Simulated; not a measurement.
# C6H8O2: a spread of methods and bases, part 2 of 2

Gaussian basis; the settings change from run to run. The steps go on from the part before.

## Step 7: revPBE0/def2-TZVPP

This run has multiplicity 3, atoms shaken by 0.15 Å.

File in.yaml:

```yaml
crystal:
  periodic: [false, false, false]
  atoms:
    - {symbol: O, position_ang: [-1.871906, -0.899983, 1.317546]}
    - {symbol: C, position_ang: [-1.383774, -0.321625, 0.745771]}
    - {symbol: C, position_ang: [-1.013942, 0.870297, 0.523564]}
    - {symbol: C, position_ang: [0.431606, 1.462574, 0.175945]}
    - {symbol: C, position_ang: [1.107573, 0.637384, -0.864290]}
    - {symbol: O, position_ang: [2.057791, 0.524782, -1.380645]}
    - {symbol: C, position_ang: [0.587867, -0.929468, -1.115543]}
    - {symbol: C, position_ang: [-0.134849, -1.382277, 0.029216]}
    - {symbol: H, position_ang: [-1.269823, 1.573111, 1.208957]}
    - {symbol: H, position_ang: [-1.505754, 1.239595, -0.536323]}
    - {symbol: H, position_ang: [0.896952, 1.167005, 1.144313]}
    - {symbol: H, position_ang: [0.439189, 2.464865, -0.159465]}
    - {symbol: H, position_ang: [1.262100, -1.638256, -1.280776]}
    - {symbol: H, position_ang: [-0.418945, -0.932394, -1.732076]}
    - {symbol: H, position_ang: [0.735056, -1.427702, 1.325834]}
    - {symbol: H, position_ang: [-0.318381, -2.563965, -0.043554]}
basis:
  gaussian: {orbitals: def2-TZVPP}
magnetization: {spin_polarized: true, initial_magnetization: 2}
hamiltonian: {xc: {name: revPBE0}}
output: {forces: true}
```

Launch:

```bash
dft run in.yaml --threads 2 --pin off --events-out ev --progress --plain --max-ram 20480MiB --backend cuda --devices 0, --max-vram 18GiB
```

The program printed, shortened:

```text
Functional definition: revPBE0
  name "revPBE0"
  cite "Zhang & Yang, Phys. Rev. Lett. 80, 890 (1998) doi:10.1103/PhysRevLett.80.890"
  cite "Adamo & Barone, J. Chem. Phys. 110, 6158 (1999) doi:10.1063/1.478522"
  cite "Perdew, Burke & Ernzerhof, Phys. Rev. Lett. 77, 3865 (1996) doi:10.1103/PhysRevLett.77.3865"
[...]
1854 factors; their error is unknown
[...]
mean field -10429.22607616 eV, -383.2669891155 hartree, gradient 1.0e-5 eV, S^2 2.008954; 7 other end points of the search recorded, 0 dependent functions left out
[...]
reference -10429.22611901 eV, -383.2669906901 hartree; 31, 29 occupied and 329, 331 virtual orbitals, 1854 factors
Total energy: -10429.22611901 eV, -383.2669906901 hartree
Atom 0 at    -1.871906    -0.899983     1.317546 Å, force   -29.721716   -28.342591    31.735113 eV/Å
[...]
Atom 6 at     0.587867    -0.929468    -1.115543 Å, force    -5.988634     1.792220     0.402371 eV/Å
Atom 7 at    -0.134849    -1.382277     0.029216 Å, force     1.658402    -1.673711     4.654839 eV/Å
Atom 8 at    -1.269823     1.573111     1.208957 Å, force    -1.762003     2.006763     2.375834 eV/Å
Atom 9 at    -1.505754     1.239595    -0.536323 Å, force     0.291951    -1.032683     2.321085 eV/Å
Atom 10 at     0.896952     1.167005     1.144313 Å, force     0.681619     1.379951     0.232997 eV/Å
Atom 11 at     0.439189     2.464865    -0.159465 Å, force    -0.263389     1.169168     0.408754 eV/Å
Atom 12 at     1.262100    -1.638256    -1.280776 Å, force     3.516936    -2.151200    -2.019990 eV/Å
Atom 13 at    -0.418945    -0.932394    -1.732076 Å, force     2.718424     0.375590    -0.632879 eV/Å
Atom 14 at     0.735056    -1.427702     1.325834 Å, force    -1.945738     0.135818    -3.256133 eV/Å
Atom 15 at    -0.318381    -2.563965    -0.043554 Å, force    -0.161626     2.480197     0.239731 eV/Å
Dipole moment:    -0.329138     0.300327    -0.014885 e Å
```

Run time: 6.5 s. Hardware: 1 × H100 (card shared with other runs) with 2 threads of AMD EPYC 7R13, shared host; peak host memory 0.98 GiB.

Largest force 51.902 eV/Å, dipole 2.14 D, ⟨S²⟩ 2.009.

## Step 8: wPBEh/pcseg-2

File in.yaml:

```yaml
crystal:
  periodic: [false, false, false]
  atoms:
    - {symbol: O, position_ang: [-2.094732, -0.871799, 1.461527]}
    - {symbol: C, position_ang: [-1.159012, -0.482533, 0.811580]}
    - {symbol: C, position_ang: [-0.989883, 0.971365, 0.430888]}
    - {symbol: C, position_ang: [0.465438, 1.359631, 0.204553]}
    - {symbol: C, position_ang: [1.155329, 0.483067, -0.816506]}
    - {symbol: O, position_ang: [2.082968, 0.873469, -1.477267]}
    - {symbol: C, position_ang: [0.600868, -0.917499, -0.951952]}
    - {symbol: C, position_ang: [-0.073596, -1.413873, 0.320300]}
    - {symbol: H, position_ang: [-1.470862, 1.585440, 1.193288]}
    - {symbol: H, position_ang: [-1.563690, 1.121284, -0.492884]}
    - {symbol: H, position_ang: [1.029347, 1.252739, 1.140362]}
    - {symbol: H, position_ang: [0.575895, 2.400165, -0.103093]}
    - {symbol: H, position_ang: [1.405483, -1.576362, -1.280857]}
    - {symbol: H, position_ang: [-0.127624, -0.887176, -1.772600]}
    - {symbol: H, position_ang: [0.665011, -1.487382, 1.129133]}
    - {symbol: H, position_ang: [-0.500930, -2.410522, 0.203526]}
basis:
  gaussian: {orbitals: pcseg-2}
hamiltonian: {xc: {name: wPBEh}}
```

Launched as before.

The program printed, shortened:

```text
Functional definition: wPBEh
  name "wPBEh"
  cite "Heyd, Scuseria & Ernzerhof, J. Chem. Phys. 118, 8207 (2003) doi:10.1063/1.1564060"
  cite "Krukau, Vydrov, Izmaylov & Scuseria, J. Chem. Phys. 125, 224106 (2006) doi:10.1063/1.2404663"
  cite "Heyd & Scuseria, J. Chem. Phys. 120, 7274 (2004) doi:10.1063/1.1668634"
  cite "Ernzerhof & Perdew, J. Chem. Phys. 109, 3313 (1998) doi:10.1063/1.476928"
  cite "Perdew, Burke & Ernzerhof, Phys. Rev. Lett. 77, 3865 (1996) doi:10.1103/PhysRevLett.77.3865"
  parent pbe
[...]
1684 factors; their error is unknown
129 factors; integrals over basis functions are off by at most 2.5e-7 eV
[...]
mean field -10439.46394297 eV, -383.6432237812 hartree, gradient 4.5e-5 eV, S^2 0.000000; 0 other end points of the search recorded, 0 dependent functions left out
reference -10439.46399683 eV, -383.6432257608 hartree; 30, 30 occupied and 322, 322 virtual orbitals, 1684 factors
Total energy: -10439.46399683 eV, -383.6432257608 hartree
```

Run time: 1.9 s. Hardware: 1 × H100 (card shared with other runs) with 2 threads of AMD EPYC 7R13, shared host; peak host memory 0.88 GiB.

## Step 9: wB97X/6-31G*

Set apart from the defaults: the search for lower states set to light.

in.yaml, as its differences from that of step 8:

```diff
@@ -20,3 +20,5 @@
 basis:
-  gaussian: {orbitals: pcseg-2}
-hamiltonian: {xc: {name: wPBEh}}
+  gaussian: {orbitals: "6-31G*"}
+hamiltonian: {xc: {name: wB97X}}
+scf: {lower_state_search: light}
+output: {forces: true}
```

Launch:

```bash
dft run in.yaml --threads 2 --pin off --events-out ev --progress --plain --max-ram 20480MiB --backend cpu
```

The program printed, shortened:

```text
Functional definition: wB97X
  name "wB97X"
  cite "Chai & Head-Gordon, J. Chem. Phys. 128, 084106 (2008) doi:10.1063/1.2834918"
  cite "Becke, J. Chem. Phys. 107, 8554 (1997) doi:10.1063/1.475007"
[...]
  # The coefficients of nought are those of the uniform gas.
[...]
      + exact_x_lr(omega)
[...]
      + integral(e_c_pw_opposite_spin*poly(b97_u_opposite, 1, cos1, cos2, cos3, cos4))
1374 factors; integrals over basis functions are off by at most 7.9e-4 eV
344 factors; integrals over basis functions are off by at most 2.7e-6 eV
[...]
mean field -10443.96860631 eV, -383.8087671058 hartree, gradient 2.3e-5 eV, S^2 0.000000; 0 other end points of the search recorded, 0 dependent functions left out
[...]
reference -10443.96858535 eV, -383.8087663355 hartree; 30, 30 occupied and 106, 106 virtual orbitals, 1374 factors
Total energy: -10443.96858535 eV, -383.8087663355 hartree
[...]
Atom 6 at     0.600868    -0.917499    -0.951952 Å, force    -0.024720    -0.120567    -0.174433 eV/Å
Atom 7 at    -0.073596    -1.413873     0.320300 Å, force     0.091170    -0.166894     0.096405 eV/Å
Atom 8 at    -1.470862     1.585440     1.193288 Å, force    -0.031652     0.058753     0.069608 eV/Å
Atom 9 at    -1.563690     1.121284    -0.492884 Å, force    -0.041837     0.039662    -0.067654 eV/Å
Atom 10 at     1.029347     1.252739     1.140362 Å, force     0.029667     0.014835     0.082671 eV/Å
Atom 11 at     0.575895     2.400165    -0.103093 Å, force    -0.002035     0.092433    -0.029041 eV/Å
Atom 12 at     1.405483    -1.576362    -1.280857 Å, force     0.069650    -0.064010    -0.018731 eV/Å
Atom 13 at    -0.127624    -0.887176    -1.772600 Å, force    -0.056224    -0.025996    -0.063715 eV/Å
Atom 14 at     0.665011    -1.487382     1.129133 Å, force     0.068669    -0.028388     0.049124 eV/Å
Atom 15 at    -0.500930    -2.410522     0.203526 Å, force    -0.036160    -0.087141    -0.022111 eV/Å
Dipole moment:     0.003628    -0.000517     0.004853 e Å
```

Run time: 8.5 s. Hardware: 2 threads of AMD EPYC 7R13, shared host; peak memory 0.5 GiB.

Largest force 0.634 eV/Å, dipole 0.03 D.

## Step 10: SVWN5/ANO-RCC-VTZP

Set apart from the defaults: density fitting with cc-pVTZ-jkfit, high accuracy, the search for lower states set to light.

in.yaml, as its differences from that of step 9:

```diff
@@ -20,5 +20,5 @@
 basis:
-  gaussian: {orbitals: "6-31G*"}
-hamiltonian: {xc: {name: wB97X}}
+  gaussian: {orbitals: ANO-RCC-VTZP, fitting: {mean_field: cc-pVTZ-jkfit}}
+hamiltonian: {xc: {name: SVWN5}}
+accuracy: high
 scf: {lower_state_search: light}
-output: {forces: true}
```

Launch:

```bash
dft run in.yaml --threads 2 --pin off --events-out ev --progress --plain --max-ram 20480MiB --backend cuda --devices 0, --max-vram 18GiB
```

The program printed:

```text
Functional definition: SVWN5
  name "SVWN5"
  cite "Dirac, Proc. Camb. Phil. Soc. 26, 376 (1930) doi:10.1017/S0305004100016108"
  cite "Slater, Phys. Rev. 81, 385 (1951) doi:10.1103/PhysRev.81.385"
  cite "Vosko, Wilk & Nusair, Can. J. Phys. 58, 1200 (1980) doi:10.1139/p80-159"
  exchange = slater_x
  correlation = vwn5_c
872 factors; integrals over basis functions are off by at most 4.0e-1 eV
mean field evaluation 1: about -10350.0169 eV, gradient 9.4e1 eV
mean field evaluation 2: about -10318.7001 eV, gradient 1.5e2 eV
mean field evaluation 4: about -10367.7335 eV, gradient 2.4e1 eV
mean field evaluation 8: about -10368.8020 eV, gradient 3.3e-1 eV
mean field evaluation 16: about -10368.8013 eV, gradient 1.3e-4 eV
mean field -10368.80132582 eV, -381.0464204978 hartree, gradient 1.6e-8 eV, S^2 0.000000; 0 other end points of the search recorded, 0 dependent functions left out
reference -10368.80133431 eV, -381.0464208100 hartree; 30, 30 occupied and 322, 322 virtual orbitals, 872 factors
Total energy: -10368.80133431 eV, -381.0464208100 hartree
Relativity: scalar
```

Wall time 4 s (1 × H100 (card shared with other runs) with 2 threads of AMD EPYC 7R13, shared host); peak host memory 0.98 GiB.

## Step 11: The runs in one table

| level | charge | multiplicity | geometry | functions | energy (eV) | time |
| --- | --- | --- | --- | --- | --- | --- |
| CCSD/cc-pVDZ | 0 | 1 | relaxed | 152 | -10417.850 | 3.3 s |
| HSE06/def2-TZVPP | 0 | 1 | relaxed | 360 | -10438.402 | 4.2 s |
| B2PLYP/ANO-RCC-VTZP | 0 | 1 | relaxed | 352 | -10447.996 | 8.5 s |
| LC-wPBE/def2-TZVPD | 0 | 1 | relaxed | 374 | -10449.016 | 4.9 s |
| B3LYP/aug-pcseg-2 | -1 | 2 | relaxed, point charge | 552 | -10449.806 | 14 s |
| revPBE0/def2-TZVPP | 0 | 3 | shaken | 360 | -10429.226 | 6.5 s |
| wPBEh/pcseg-2 | 0 | 1 | relaxed | 352 | -10439.464 | 1.9 s |
| wB97X/6-31G* | 0 | 1 | relaxed | 136 | -10443.969 | 8.5 s |
| SVWN5/ANO-RCC-VTZP | 0 | 1 | relaxed | 352 | -10368.801 | 4 s |

## Step 12: Outcome

The summary covers parts 1 to 2.

| quantity | value |
| --- | --- |
| runs | 9 |
| quickest | wPBEh/pcseg-2, 1.9 s |
| slowest | B3LYP/aug-pcseg-2, 14 s |
| spread of total energies, same state and geometry | 80.2 eV |
| dipole, same state and geometry | 0.03 to 0.03 D |

**Reading.** B3LYP/aug-pcseg-2 took 7 times as long as wPBEh/pcseg-2. The jobs differ in tasks and options as well as level. The totals spread over 80 eV; they can't be compared across methods or bases. At the PBE0-D4/def2-TZVP geometry and in the same state, runs without warnings or point charges leave forces up to 0.63 eV/Å (wB97X/6-31G*).
